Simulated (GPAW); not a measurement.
# HfCo3B2 (P6/mmm) in GPAW: band structure with LDA

Aim: the band structure of HfCo3B2 with LDA.

Program: GPAW 26.7.0. These are calculated values, not measurements. Logs are shortened: lines on timing, memory, paths and dates and some standing lists are left out, and cuts for length are marked. The log counts tension as positive stress, the text compression.

## (1) The crystal as given

It takes space group P6/mmm (No. 191, hexagonal). Conventional cell: a = 4.840 Å, b = 4.840 Å, c = 3.036 Å, α = 90.00°, β = 90.00°, γ = 120.00°. Around Hf (site symmetry 6/mmm) lie 6 B at 2.79 Å and 12 Co at 2.86 Å and 2 Hf at 3.04 Å. Co (site symmetry mmm) has 4 B at 2.06 Å as nearest neighbours. B (site symmetry -6m2) is surrounded by 6 Co at 2.06 Å.

## (2) Band structure, LDA, collinear spin, ferromagnetic start

Input file run.py:

```python
from ase import Atoms
from ase.dft.bandgap import bandgap
from ase.io import write
from ase.units import GPa
from gpaw import GPAW, PW

atoms = Atoms(['Hf', 'Co', 'Co', 'Co', 'B', 'B'],
              cell=[[4.84, 0.0, 0.0],
                    [-2.42, 4.1915629543, 0.0],
                    [0.0, 0.0, 3.036]],
              scaled_positions=[[0.0, 0.0, 0.0],
                                [0.0, 0.5, 0.5],
                                [0.5, 0.5, 0.5],
                                [0.5, 0.0, 0.5],
                                [0.6666666667, 0.3333333333, 0.0],
                                [0.3333333333, 0.6666666667, 0.0]],
              pbc=True)
atoms.set_initial_magnetic_moments([0.0, 2.0, 2.0, 2.0, 0.0, 0.0])

calc = GPAW(mode=PW(800),
            xc='LDA',
            kpts={'size': (4, 4, 6), 'gamma': True},
            occupations={'name': 'fermi-dirac', 'width': 0.05},
            nbands=45,
            convergence={'density': 1e-05, 'energy': 1e-05},
            maxiter=150,
            txt='gpaw.txt')
atoms.calc = calc
energy = atoms.get_potential_energy()
forces = atoms.get_forces()
stress = atoms.get_stress()
calc.write('gs.gpw')
write('result.traj', atoms)
print(f'Energy: {energy:.6f} eV')
print('Forces (eV/A):')
print(forces.round(4))
print('Stress (GPa):', (stress / GPa).round(3))
print('Moments:', calc.get_magnetic_moments().round(3))
print('Fermi level:', round(calc.get_fermi_level(), 4), 'eV')
print(f'Gap: {bandgap(calc)[0]:.4f} eV, direct: {bandgap(calc, direct=True)[0]:.4f} eV')

path = atoms.cell.bandpath('GMKGALHA,LM,KH', npoints=80, eps=1e-4)
bs_calc = calc.fixed_density(kpts=path, symmetry='off', nbands=64,
                             convergence={'bands': 'CBM+6.0', 'eigenstates': 1e-6}, txt='bands.txt')
bs = bs_calc.band_structure()
bs.write('bs.json')
print(f'Gap on the path: {bandgap(bs_calc)[0]:.4f} eV')
```

Potentials or basis: the program's PAW data sets (release 1.2.1) made for this functional, pw.

Started as:

```
OMP_NUM_THREADS=1 python run.py
```

gpaw.txt:

```text
__  _  _
 | _ |_)|_||  |
 |__||  | ||/\| - 26.7.0

Input parameters:
  mode=PW(ecut=800.0),
  convergence={'density': 1e-05, 'energy': 1e-05},
  kpts=MonkhorstPack(size=(4, 4, 6), gamma=True),
  maxiter=150,
  nbands=45,
  occupations=Occupations(name='fermi-dirac', width=0.05),
  xc=XC(name='LDA')

Diagonalizing LCAO Hamiltonian
Converting LCAO to pw mode

        Co    Co
                Co
            B    B
          Hf

Atoms  # Å, Bohr magnetons
|   | symbol |         x |        y |        z |    initial magnetic moments |
|---|--------|-----------|----------|----------|-----------------------------|
| 0 |     Hf |  0.000000 | 0.000000 | 0.000000 | ( 0.0000,  0.0000,  0.0000) |
| 1 |     Co | -1.210000 | 2.095781 | 1.518000 | ( 0.0000,  0.0000,  2.0000) |
| 2 |     Co |  1.210000 | 2.095781 | 1.518000 | ( 0.0000,  0.0000,  2.0000) |
| 3 |     Co |  2.420000 | 0.000000 | 1.518000 | ( 0.0000,  0.0000,  2.0000) |
| 4 |      B |  2.420000 | 1.397188 | 0.000000 | ( 0.0000,  0.0000,  0.0000) |
| 5 |      B | -0.000000 | 2.794375 | 0.000000 | ( 0.0000,  0.0000,  0.0000) |

Unit cell  # Å
| periodic |         x |        y |        z |  lengths |     angles |
|----------|-----------|----------|----------|----------|------------|
|      yes |  4.840000 | 0.000000 | 0.000000 | 4.840000 |  90.000000 |
|      yes | -2.420000 | 4.191563 | 0.000000 | 4.840000 |  90.000000 |
|      yes |  0.000000 | 0.000000 | 3.036000 | 3.036000 | 120.000000 |

Number of symmetries: 24
Symmetry operations  # r_c * U_cc + t_c -> r_c
|    | kind |            matrix            |
|----|------|------------------------------|
|  0 |  σ   |  1, 1, 0,  0,-1, 0,  0, 0, 1 |
|  1 |  C2  |  1, 1, 0,  0,-1, 0,  0, 0,-1 |
|  2 |  C6  |  1, 1, 0, -1, 0, 0,  0, 0, 1 |
|  3 |  S6  |  1, 1, 0, -1, 0, 0,  0, 0,-1 |
|  4 |  E   |  1, 0, 0,  0, 1, 0,  0, 0, 1 |
|  5 |  σ   |  1, 0, 0,  0, 1, 0,  0, 0,-1 |
|  6 |  σ   |  1, 0, 0, -1,-1, 0,  0, 0, 1 |
|  7 |  C2  |  1, 0, 0, -1,-1, 0,  0, 0,-1 |
|  8 |  σ   |  0, 1, 0,  1, 0, 0,  0, 0, 1 |
|  9 |  C2  |  0, 1, 0,  1, 0, 0,  0, 0,-1 |
| 10 |  C3  |  0, 1, 0, -1,-1, 0,  0, 0, 1 |
| 11 |  S3  |  0, 1, 0, -1,-1, 0,  0, 0,-1 |
| 12 |  C6  |  0,-1, 0,  1, 1, 0,  0, 0, 1 |
| 13 |  S6  |  0,-1, 0,  1, 1, 0,  0, 0,-1 |
| 14 |  σ   |  0,-1, 0, -1, 0, 0,  0, 0, 1 |
| 15 |  C2  |  0,-1, 0, -1, 0, 0,  0, 0,-1 |
| 16 |  σ   | -1, 0, 0,  1, 1, 0,  0, 0, 1 |
| 17 |  C2  | -1, 0, 0,  1, 1, 0,  0, 0,-1 |
| 18 |  C2  | -1, 0, 0,  0,-1, 0,  0, 0, 1 |
| 19 |  i   | -1, 0, 0,  0,-1, 0,  0, 0,-1 |
| 20 |  C3  | -1,-1, 0,  1, 0, 0,  0, 0, 1 |
| 21 |  S3  | -1,-1, 0,  1, 0, 0,  0, 0,-1 |
| 22 |  σ   | -1,-1, 0,  0, 1, 0,  0, 0, 1 |
| 23 |  C2  | -1,-1, 0,  0, 1, 0,  0, 0,-1 |

BZ-sampling:
  Number of BZ points: 96
  Number of IBZ points: 16

  Monkhorst-Pack size: [4, 4, 6]
  Monkhorst-Pack shift: [0.125, 0.125, 0.08333333333333333]

K-points  # in reciprocal-cell coordinates
|     |                                coordinates |     weight |
|-----|--------------------------------------------|------------|
|   0 | (  0.00000000,   0.00000000,   0.00000000) | 0.01041667 |
|   1 | (  0.00000000,   0.00000000,   0.16666667) | 0.02083333 |
|   2 | (  0.00000000,   0.00000000,   0.33333333) | 0.02083333 |
|   3 | (  0.00000000,   0.00000000,   0.50000000) | 0.01041667 |
|   4 | (  0.25000000,   0.00000000,   0.00000000) | 0.06250000 |
|   5 | (  0.25000000,   0.00000000,   0.16666667) | 0.12500000 |
|   6 | (  0.25000000,   0.00000000,   0.33333333) | 0.12500000 |
|   7 | (  0.25000000,   0.00000000,   0.50000000) | 0.06250000 |
|   8 | (  0.50000000,   0.25000000,   0.00000000) | 0.06250000 |
|   9 | (  0.50000000,   0.25000000,   0.16666667) | 0.12500000 |
| ... |                                            |            |
|  15 | (  0.50000000,   0.50000000,   0.50000000) | 0.03125000 |

Plane wave coefficients: 3184
Cutoff: 800.0 eV

Spin-components: 2 (collinear spins)
Bands:           45
Projectors:      34
Spin-degeneracy: 1
Datatype:        complex128

Parallelization:
  kpt:    1
  domain: 1
  band:   1

Density:
  Valence electrons: 45.0
  Components: 2
  Grid points: [32 32 20]
  Charge: 0.0  # |e|

Potential:
  Grid points: [32 32 20]

species:
  Hf:
    name:    Hafnium
    Z:       72.0
    valence: 12
    core:    60
    charge:  0.0  # [|e|]
    compensation charges:
      type: gauss
      rc: 0.41  # [Å]
      lmax: 2
    cutoffs:
      filter: 2.36  # [Å]
      core: 4.02  # [Å]
    projectors
    | kind |    occ | energy [eV] | rcut [Å] |
    |------|--------|-------------|----------|
    |   5s |  2.000 |     -66.988 |    1.397 |
    |   6s |  2.000 |      -5.250 |    1.397 |
    |   5p |  6.000 |     -35.740 |    1.307 |
    |   6p |  0.000 |      -1.470 |    1.307 |
    |   5d |  2.000 |      -2.880 |    1.334 |
    |    d |        |      24.331 |    1.334 |

    Using partial waves for Hf as LCAO basis

  Co:
    name:    Cobalt
    Z:       27.0
    valence: 9
    core:    18
    charge:  0.0  # [|e|]
    compensation charges:
      type: gauss
      rc: 0.32  # [Å]
      lmax: 2
    cutoffs:
      filter: 1.87  # [Å]
      core: 2.55  # [Å]
    projectors
    | kind |    occ | energy [eV] | rcut [Å] |
    |------|--------|-------------|----------|
    |   4s |  2.000 |      -5.672 |    1.005 |
    |   4p |  0.000 |      -1.387 |    1.058 |
    |   3d |  7.000 |      -8.461 |    1.005 |
    |    s |        |      21.539 |    1.005 |
    |    p |        |      25.825 |    1.058 |
    |    d |        |      18.750 |    1.005 |

    Using partial waves for Co as LCAO basis

  B:
    name:    Boron
    Z:       5.0
    valence: 3
    core:    2
    charge:  0.0  # [|e|]
    compensation charges:
      type: gauss
      rc: 0.20  # [Å]
      lmax: 2
    cutoffs:
      filter: 1.14  # [Å]
      core: 1.42  # [Å]
    projectors
    | kind |    occ | energy [eV] | rcut [Å] |
    |------|--------|-------------|----------|
    |   2s |  2.000 |      -9.383 |    0.635 |
    |   2p |  1.000 |      -3.714 |    0.635 |
    |    s |        |      17.828 |    0.635 |
    |    p |        |      23.498 |    0.635 |
    |    d |        |       0.000 |    0.635 |

    Using partial waves for B as LCAO basis

Reference energy: -524481.357168  # eV

eigensolver:
  PPCG
  Converge bands: occupied
  niter=2

density mixing:
  MSR1-Mixer
  Pratt-step length: 0.05
  Maximum mixing coefficient: 0.75
  Old densities: 10
  SVD Regularization: 0.005
  Good broyden scale: 1.0
  Trust region scale: 1.0
  Backstep threshold: 4.0
  History deletion threshold: 6.0
  Fourier metric: weight=20.0, sigma=0.015

occupation numbers:
  Fermi-Dirac:
    width: 0.0500  # eV

poisson solver:
  ecut: 6400.0  # eV

xc functional:
  name: None

convergence criteria:
- Maximum integral of absolute [dens]ity change: 1e-05 electrons / valence electron
- Maximum [total energy] change in last 3 cyles: 1e-05 eV / valence electron
- Maximum integral of absolute [eigenst]ate change: 4e-08 eV^2 / valence electron
maximum number of iterations: 150

SCF iterations
|iter     | |      energy | eigst |  dens |  magmom |
|---------|-|-------------|-------|-------|---------|
|iter:   1| |  -56.276998 | +0.65 |       |  +6.0108|
|iter:   2| |  -55.811245 | -1.37 | -0.77 |  +5.7962|
|iter:   3| |  -57.660704 | -0.72 | -0.81 |  +3.9012|
|iter:   4| |  -55.118911 | -1.09 | -0.72 |  +2.9660|
|iter:   5| |  -55.615304 | -1.99 | -1.23 |  +1.9153|
|iter:   6| |  -55.770269 | -1.74 | -1.19 |  +0.3381|
|iter:   7| |  -55.569749 | -2.22 | -1.30 |  -0.4904|
|iter:   8| |  -55.574549 | -3.71 | -1.87 |  -0.1360|
|iter:   9| |  -55.577047 | -4.13 | -2.24 |  -0.0754|
|iter:  10| |  -55.577259 | -5.13 | -2.73 |  -0.0257|
|iter:  11| |  -55.577270c| -6.09 | -3.29 |  -0.0094|
|iter:  12| |  -55.577277c| -6.65 | -3.78 |  -0.0023|
|iter:  13| |  -55.577278c| -7.26 | -4.19 |  +0.0000|
|iter:  14| |  -55.577278c| -7.84c| -4.68 |  +0.0001|
|iter:  15| |  -55.577278c| -8.18c| -5.18c|  -0.0000|

Converged in 15 steps
Energy contributions relative to reference atoms: (reference = -524481.357168)

Energy contributions:
  Kinetic:          34.092959
  Coulomb:         -29.544921
  Zero:             -0.550944
  External:          0.000000
  Xc:              -59.561920
  Entropy:          -0.024903
  Spinorbit:         0.000000
  ----------------------------
  Free energy:     -55.589729
  Extrapolated:    -55.577278

dipole moment: (-15.404958, -26.682170, -20.425544)  # |e|*Ang

Total magnetic moment: (0.000000, 0.000000, -0.000018)

Local magnetic moments
|        x |        y |         z |
|----------|----------|-----------|
| 0.000000 | 0.000000 | -0.000015 |  # Hf   0
| 0.000000 | 0.000000 | -0.000001 |  # Co   1
| 0.000000 | 0.000000 | -0.000001 |  # Co   2
| 0.000000 | 0.000000 | -0.000001 |  # Co   3
| 0.000000 | 0.000000 |  0.000004 |  # B    4
| 0.000000 | 0.000000 |  0.000004 |  # B    5

Fermi level: 11.322
Eigenvalues  # (at kpt = [0.000, 0.000, 0.000])
| band index |      eig [eV] | occ [0-1] |      eig [eV] | occ [0-1] |
|------------|---------------|-----------|---------------|-----------|
|          0 |       -50.631 |     1.000 |       -50.631 |     1.000 |
|        ... |               |           |               |           |
|         14 |         9.034 |     1.000 |         9.034 |     1.000 |
|         15 |        10.146 |     1.000 |        10.146 |     1.000 |
|         16 |        10.146 |     1.000 |        10.146 |     1.000 |
|         17 |        10.314 |     1.000 |        10.314 |     1.000 |
|         18 |        10.314 |     1.000 |        10.314 |     1.000 |
|         19 |        10.524 |     1.000 |        10.524 |     1.000 |
[... 8 lines left out ...]
|         28 |        15.931 |     0.000 |        15.931 |     0.000 |
|         29 |        17.610 |     0.000 |        17.610 |     0.000 |
|        ... |               |           |               |           |
|         44 |        27.526 |     0.000 |        27.526 |     0.000 |

No gap
No difference between direct/indirect transitions

Forces  # eV/Ang
|        x |        y |       z |
|----------|----------|---------|
|  0.00000 |  0.00000 | 0.00000 |  # Hf   0
| -0.00000 | -0.00000 | 0.00000 |  # Co   1
| -0.00000 |  0.00000 | 0.00000 |  # Co   2
|  0.00000 |  0.00000 | 0.00000 |  # Co   3
| -0.00000 | -0.00000 | 0.00000 |  # B    4
|  0.00000 | -0.00000 | 0.00000 |  # B    5

Stress tensor  # eV/Ang^3
|         x |         y |        z |
|-----------|-----------|----------|
|  0.094160 | -0.000000 | 0.000000 |
| -0.000000 |  0.094160 | 0.000000 |
|  0.000000 |  0.000000 | 0.083599 |

# Writing to gs.gpw (mode='')
```

Run time: 7 min. Hardware: 1 thread of Arm Neoverse V2, shared host; peak memory 0.94 GiB.

What came out:

```yaml
Free_energy: -55.5897 eV
Pressure: -14.5 GPa
Band_gap_along_the_path: none (metal or under the smearing width)
Net_moment: 0.00 μB per cell
```

Levels at the corners of the path, in eV from the Fermi level:
Spin up:
| point | band 20 | band 21 | band 22 | band 23 | band 24 | band 25 | band 26 | band 27 |
| --- | --- | --- | --- | --- | --- | --- | --- | --- |
| Γ | -0.80 | -0.80 | -0.58 | 0.40 | 0.49 | 0.70 | 1.43 | 1.43 |
| M | -1.37 | -0.79 | -0.67 | -0.03 | 0.86 | 1.22 | 2.32 | 3.19 |
| K | -1.27 | -1.13 | -0.56 | 0.02 | 0.97 | 0.97 | 3.13 | 3.13 |
| Γ | -0.80 | -0.80 | -0.58 | 0.40 | 0.49 | 0.70 | 1.43 | 1.43 |
| A | -1.20 | -0.93 | -0.76 | -0.76 | -0.47 | -0.47 | 0.41 | 4.18 |
| L | -1.05 | -0.83 | -0.72 | -0.52 | -0.18 | 1.05 | 1.86 | 2.90 |
| H | -1.19 | -0.92 | -0.92 | -0.56 | -0.09 | 0.71 | 2.92 | 2.92 |
| A | -1.20 | -0.93 | -0.76 | -0.76 | -0.47 | -0.47 | 0.41 | 4.18 |
| L | -1.05 | -0.83 | -0.72 | -0.52 | -0.18 | 1.05 | 1.86 | 2.90 |
| M | -1.37 | -0.79 | -0.67 | -0.03 | 0.86 | 1.22 | 2.32 | 3.19 |
| K | -1.27 | -1.13 | -0.56 | 0.02 | 0.97 | 0.97 | 3.13 | 3.13 |
| H | -1.19 | -0.92 | -0.92 | -0.56 | -0.09 | 0.71 | 2.92 | 2.92 |
Spin down:
| point | band 21 | band 22 | band 23 | band 24 | band 25 | band 26 |
| --- | --- | --- | --- | --- | --- | --- |
| Γ | -0.80 | -0.58 | 0.40 | 0.49 | 0.70 | 1.43 |
| M | -0.79 | -0.67 | -0.03 | 0.86 | 1.22 | 2.32 |
| K | -1.13 | -0.56 | 0.02 | 0.97 | 0.97 | 3.13 |
| Γ | -0.80 | -0.58 | 0.40 | 0.49 | 0.70 | 1.43 |
| A | -0.93 | -0.76 | -0.76 | -0.47 | -0.47 | 0.41 |
| L | -0.83 | -0.72 | -0.52 | -0.18 | 1.05 | 1.86 |
| H | -0.92 | -0.92 | -0.56 | -0.09 | 0.71 | 2.92 |
| A | -0.93 | -0.76 | -0.76 | -0.47 | -0.47 | 0.41 |
| L | -0.83 | -0.72 | -0.52 | -0.18 | 1.05 | 1.86 |
| M | -0.79 | -0.67 | -0.03 | 0.86 | 1.22 | 2.32 |
| K | -1.13 | -0.56 | 0.02 | 0.97 | 0.97 | 3.13 |
| H | -0.92 | -0.92 | -0.56 | -0.09 | 0.71 | 2.92 |

Caveat: the k mesh is coarse (spacing up to 0.37 Å⁻¹), so the values aren't converged; the starting moments collapsed, and a magnetic state may lie lower; spin-orbit coupling is left out, which moves the levels of the heavy elements.
